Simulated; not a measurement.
# C4H9FOSi: single points with varied inputs, part 2 of 2

Gaussian basis; the settings change from run to run. The steps go on from the part before.

**8. wB97X/x2c-TZVPPall**

Set apart from the defaults: a point charge of 2.00 e beside it, relativity set to scalar, high accuracy.

Input file in.yaml:

```yaml
crystal:
  periodic: [false, false, false]
  atoms:
    - {symbol: C, position_ang: [-0.585665, -1.200787, -1.063398]}
    - {symbol: C, position_ang: [-0.119482, -0.081206, -0.150381]}
    - {symbol: C, position_ang: [1.352651, 0.224158, -0.375928]}
    - {symbol: C, position_ang: [-0.392931, -0.420686, 1.306076]}
    - {symbol: O, position_ang: [-0.895884, 1.075242, -0.512788]}
    - {symbol: Si, position_ang: [-1.067219, 2.631659, -0.093721]}
    - {symbol: F, position_ang: [0.011511, 2.837649, 1.105150]}
    - {symbol: H, position_ang: [-0.419451, -0.933134, -2.108513]}
    - {symbol: H, position_ang: [-0.038973, -2.121635, -0.849077]}
    - {symbol: H, position_ang: [-1.651574, -1.388301, -0.921236]}
    - {symbol: H, position_ang: [1.957613, -0.659794, -0.162083]}
    - {symbol: H, position_ang: [1.685250, 1.034224, 0.274905]}
    - {symbol: H, position_ang: [1.524699, 0.512794, -1.415059]}
    - {symbol: H, position_ang: [-1.460584, -0.590006, 1.461499]}
    - {symbol: H, position_ang: [-0.064892, 0.387669, 1.961332]}
    - {symbol: H, position_ang: [0.141931, -1.330547, 1.587420]}
basis:
  gaussian: {orbitals: x2c-TZVPPall, point_charges: [{charge: 2.00, position_ang: [4.657, 0.182, 0.542]}]}
hamiltonian: {xc: {name: wB97X}, pseudopotentials: {relativity: scalar}}
accuracy: high
output: {forces: true}
```

Run with:

```
$ dft run in.yaml --threads 4 --pin off --events-out ev --progress --plain --max-ram 11315MiB
```

The log of the run, shortened:

```text
Functional definition: wB97X
  name "wB97X"
  cite "Chai & Head-Gordon, J. Chem. Phys. 128, 084106 (2008) doi:10.1063/1.2834918"
  cite "Becke, J. Chem. Phys. 107, 8554 (1997) doi:10.1063/1.475007"
[...]
  # The coefficients of nought are those of the uniform gas.
[...]
      + exact_x_lr(omega)
[...]
      + integral(e_c_pw_opposite_spin*poly(b97_u_opposite, 1, cos1, cos2, cos3, cos4))
6372 factors; integrals over basis functions are off by at most 3.5e-8 eV
639 factors; integrals over basis functions are off by at most 2.5e-9 eV
[...]
mean field -16963.42980015 eV, -623.3945469297 hartree, gradient 5.9e-8 eV, S^2 0.000000; 0 other end points of the search recorded, 0 dependent functions left out
[...]
reference -16963.42979638 eV, -623.3945467912 hartree; 32, 32 occupied and 322, 322 virtual orbitals, 6372 factors
Total energy: -16963.42979638 eV, -623.3945467912 hartree
[...]
Atom 6 at     0.011511     2.837649     1.105150 Å, force     0.529010    -0.277370     0.212175 eV/Å
Atom 7 at    -0.419451    -0.933134    -2.108513 Å, force    -0.073381    -0.013439     0.028210 eV/Å
Atom 8 at    -0.038973    -2.121635    -0.849077 Å, force    -0.058211    -0.037859    -0.006281 eV/Å
Atom 9 at    -1.651574    -1.388301    -0.921236 Å, force     0.141274     0.080306     0.016219 eV/Å
Atom 10 at     1.957613    -0.659794    -0.162083 Å, force     0.168262    -0.744145     0.063618 eV/Å
Atom 11 at     1.685250     1.034224     0.274905 Å, force    -0.175981     0.488076     0.259992 eV/Å
Atom 12 at     1.524699     0.512794    -1.415059 Å, force    -0.017788    -0.000597    -0.028091 eV/Å
Atom 13 at    -1.460584    -0.590006     1.461499 Å, force     0.150130     0.016294    -0.021115 eV/Å
Atom 14 at    -0.064892     0.387669     1.961332 Å, force    -0.091358     0.033014     0.033327 eV/Å
Atom 15 at     0.141931    -1.330547     1.587420 Å, force    -0.077797    -0.073268     0.021428 eV/Å
Dipole moment:    -0.881886    -0.294103    -0.161765 e Å
```

Run time: 88 s. Hardware: 4 threads of Arm Neoverse V2, shared host; peak memory 5.4 GiB.

Largest force 1.436 eV/Å, dipole 4.53 D.

**9. revPBE/def2-SVPD**

Options: charge -1, multiplicity 2, finite nuclei, D3(BJ) with three-body dispersion, high accuracy.

in.yaml: that of step 8 with these lines changed.

```diff
@@ -20,4 +20,6 @@
 basis:
-  gaussian: {orbitals: x2c-TZVPPall, point_charges: [{charge: 2.00, position_ang: [4.657, 0.182, 0.542]}]}
-hamiltonian: {xc: {name: wB97X}, pseudopotentials: {relativity: scalar}}
+  gaussian: {orbitals: def2-SVPD, nuclear_model: gaussian}
+total_charge: -1
+magnetization: {spin_polarized: true, initial_magnetization: 1}
+hamiltonian: {xc: {name: revPBE}, dispersion: d3bjatm}
 accuracy: high
```

Same command.

The log of the run, shortened:

```text
Functional definition: revPBE
  name "revPBE"
  cite "Zhang & Yang, Phys. Rev. Lett. 80, 890 (1998) doi:10.1103/PhysRevLett.80.890"
  cite "Perdew, Burke & Ernzerhof, Phys. Rev. Lett. 77, 3865 (1996) doi:10.1103/PhysRevLett.77.3865"
[...]
4433 factors; integrals over basis functions are off by at most 4.0e-9 eV
[...]
mean field -16924.64497312 eV, -621.9692308257 hartree, gradient 2.0e-8 eV, S^2 0.756940; 12 other end points of the search recorded, 0 dependent functions left out
[...]
reference -16924.64497908 eV, -621.9692310450 hartree; 33, 32 occupied and 189, 190 virtual orbitals, 4433 factors
Total energy: -16925.65942245 eV, -622.0065111511 hartree
Atom 0 at    -0.585665    -1.200787    -1.063398 Å, force     0.024461    -0.156689    -0.018901 eV/Å
Atom 1 at    -0.119482    -0.081206    -0.150381 Å, force    -0.652510     1.168701    -0.252106 eV/Å
[...]
Atom 6 at     0.011511     2.837649     1.105150 Å, force     2.451109     0.285703     2.715786 eV/Å
Atom 7 at    -0.419451    -0.933134    -2.108513 Å, force     0.072798     0.153748    -0.468140 eV/Å
Atom 8 at    -0.038973    -2.121635    -0.849077 Å, force     0.284721    -0.551261     0.083132 eV/Å
Atom 9 at    -1.651574    -1.388301    -0.921236 Å, force    -0.486494    -0.037492     0.079784 eV/Å
Atom 10 at     1.957613    -0.659794    -0.162083 Å, force     0.390677    -0.496699     0.111570 eV/Å
Atom 11 at     1.685250     1.034224     0.274905 Å, force     0.077192     0.363982     0.224886 eV/Å
Atom 12 at     1.524699     0.512794    -1.415059 Å, force     0.048005     0.189021    -0.436375 eV/Å
Atom 13 at    -1.460584    -0.590006     1.461499 Å, force    -0.471657    -0.002845     0.050801 eV/Å
Atom 14 at    -0.064892     0.387669     1.961332 Å, force     0.084290     0.370729     0.224165 eV/Å
Atom 15 at     0.141931    -1.330547     1.587420 Å, force     0.307396    -0.546874     0.201748 eV/Å
Dipole moment:     0.635177    -1.530609     0.195447 e Å
```

Wall time 44 s (4 threads of Arm Neoverse V2, shared host); peak memory 1.8 GiB.

Largest force 4.941 eV/Å, ⟨S²⟩ 0.757.

**10. HF/def2-TZVPD**

Set apart from the defaults: coordinates scaled by 1.05, density fitting with def2-universal-jkfit, a point charge of 1.00 e beside it, the search for lower states set to full.

Input file in.yaml:

```yaml
crystal:
  periodic: [false, false, false]
  atoms:
    - {symbol: C, position_ang: [-0.614949, -1.260827, -1.116568]}
    - {symbol: C, position_ang: [-0.125456, -0.085266, -0.157900]}
    - {symbol: C, position_ang: [1.420283, 0.235365, -0.394724]}
    - {symbol: C, position_ang: [-0.412577, -0.441720, 1.371380]}
    - {symbol: O, position_ang: [-0.940678, 1.129004, -0.538427]}
    - {symbol: Si, position_ang: [-1.120580, 2.763242, -0.098407]}
    - {symbol: F, position_ang: [0.012086, 2.979531, 1.160408]}
    - {symbol: H, position_ang: [-0.440423, -0.979790, -2.213938]}
    - {symbol: H, position_ang: [-0.040922, -2.227717, -0.891531]}
    - {symbol: H, position_ang: [-1.734152, -1.457716, -0.967298]}
    - {symbol: H, position_ang: [2.055493, -0.692784, -0.170188]}
    - {symbol: H, position_ang: [1.769513, 1.085935, 0.288650]}
    - {symbol: H, position_ang: [1.600934, 0.538433, -1.485812]}
    - {symbol: H, position_ang: [-1.533613, -0.619506, 1.534574]}
    - {symbol: H, position_ang: [-0.068137, 0.407052, 2.059398]}
    - {symbol: H, position_ang: [0.149028, -1.397074, 1.666791]}
basis:
  gaussian: {orbitals: def2-TZVPD, fitting: {mean_field: def2-universal-jkfit}, point_charges: [{charge: 1.00, position_ang: [6.080, 0.373, -0.679]}]}
hamiltonian: {xc: {name: HF}}
scf: {lower_state_search: full}
output: {forces: true}
```

Launched as before.

The log of the run, shortened:

```text
Functional definition: HF
  name "HF"
  cite "Fock, Z. Phys. 61, 126 (1930) doi:10.1007/BF01340294"
  parent pbe
[...]
744 factors; integrals over basis functions are off by at most 1.6e0 eV
[...]
mean field -16874.78170485 eV, -620.1367895153 hartree, gradient 1.2e-5 eV, S^2 0.000000; 0 other end points of the search recorded, 0 dependent functions left out
[...]
reference -16874.78170485 eV, -620.1367895153 hartree; 32, 32 occupied and 320, 320 virtual orbitals, 744 factors
Total energy: -16874.78170485 eV, -620.1367895153 hartree
Atom 0 at    -0.614949    -1.260827    -1.116568 Å, force    -0.093461     0.089358    -0.129688 eV/Å
Atom 1 at    -0.125456    -0.085266    -0.157900 Å, force    -0.492881     0.363100     0.014144 eV/Å
Atom 2 at     1.420283     0.235365    -0.394724 Å, force     0.149794     0.176645    -0.078344 eV/Å
[...]
Atom 6 at     0.012086     2.979531     1.160408 Å, force    -1.596006    -0.559602    -1.965769 eV/Å
Atom 7 at    -0.440423    -0.979790    -2.213938 Å, force    -0.310367    -0.450606     1.888220 eV/Å
Atom 8 at    -0.040922    -2.227717    -0.891531 Å, force    -0.946903     1.651709    -0.321872 eV/Å
Atom 9 at    -1.734152    -1.457716    -0.967298 Å, force     1.974570     0.385839    -0.233702 eV/Å
Atom 10 at     2.055493    -0.692784    -0.170188 Å, force    -1.117515     1.410979    -0.332683 eV/Å
Atom 11 at     1.769513     1.085935     0.288650 Å, force    -0.665537    -1.401818    -1.119979 eV/Å
Atom 12 at     1.600934     0.538433    -1.485812 Å, force    -0.369380    -0.499747     1.795276 eV/Å
Atom 13 at    -1.533613    -0.619506     1.534574 Å, force     1.960539     0.322006    -0.334804 eV/Å
Atom 14 at    -0.068137     0.407052     2.059398 Å, force    -0.606521    -1.440230    -1.213140 eV/Å
Atom 15 at     0.149028    -1.397074     1.666791 Å, force    -0.943469     1.592788    -0.543438 eV/Å
Dipole moment:    -0.246693    -0.335676    -0.057136 e Å
```

Run time: 2.7 s. Hardware: 4 threads of Arm Neoverse V2, shared host; peak memory 0.77 GiB.

Largest force 3.109 eV/Å, dipole 2.02 D.

**11. The runs in one table**

```csv
level,charge,multiplicity,geometry,functions,energy (eV),time
B3LYP5/aug-cc-pVTZ,0,1,shaken,533,-16922.766,26 s
r2SCAN0/6-31++G**,0,1,relaxed,191,-16932.273,4.9 s
wPBEh/def2-mTZVPP,1,2,relaxed,196,-16920.514,27 s
B3LYP5/def2-TZVP,0,3,scaled,277,-16930.237,10 s
RPBE/6-31G,0,3,shaken,85,-16925.592,3.8 s
r2SCAN50/x2c-TZVPPall,1,2,"relaxed, point charge",354,-16943.731,66 s
wB97X/x2c-TZVPPall,0,1,"relaxed, point charge",354,-16963.430,88 s
revPBE/def2-SVPD,-1,2,relaxed,222,-16925.659,44 s
HF/def2-TZVPD,0,1,"scaled, point charge",352,-16874.782,2.7 s
```

**12. Results**

What follows sums up all 2 parts.

| quantity | value |
| --- | --- |
| runs | 9 |
| quickest | HF/def2-TZVPD, 2.7 s |
| slowest | wB97X/x2c-TZVPPall, 88 s |

What this shows: The runs differ in state or geometry as well as level, so their energies can't be set against each other. Run time spans a factor of 32, from HF/def2-TZVPD to wB97X/x2c-TZVPPall. The jobs differ in tasks and options as well as level. At the PBE0-D4/def2-TZVP geometry and in the same state, the sound runs without point charges leave forces up to 0.55 eV/Å (r2SCAN0/6-31++G**), against 29.0 eV/Å where the atoms were moved.
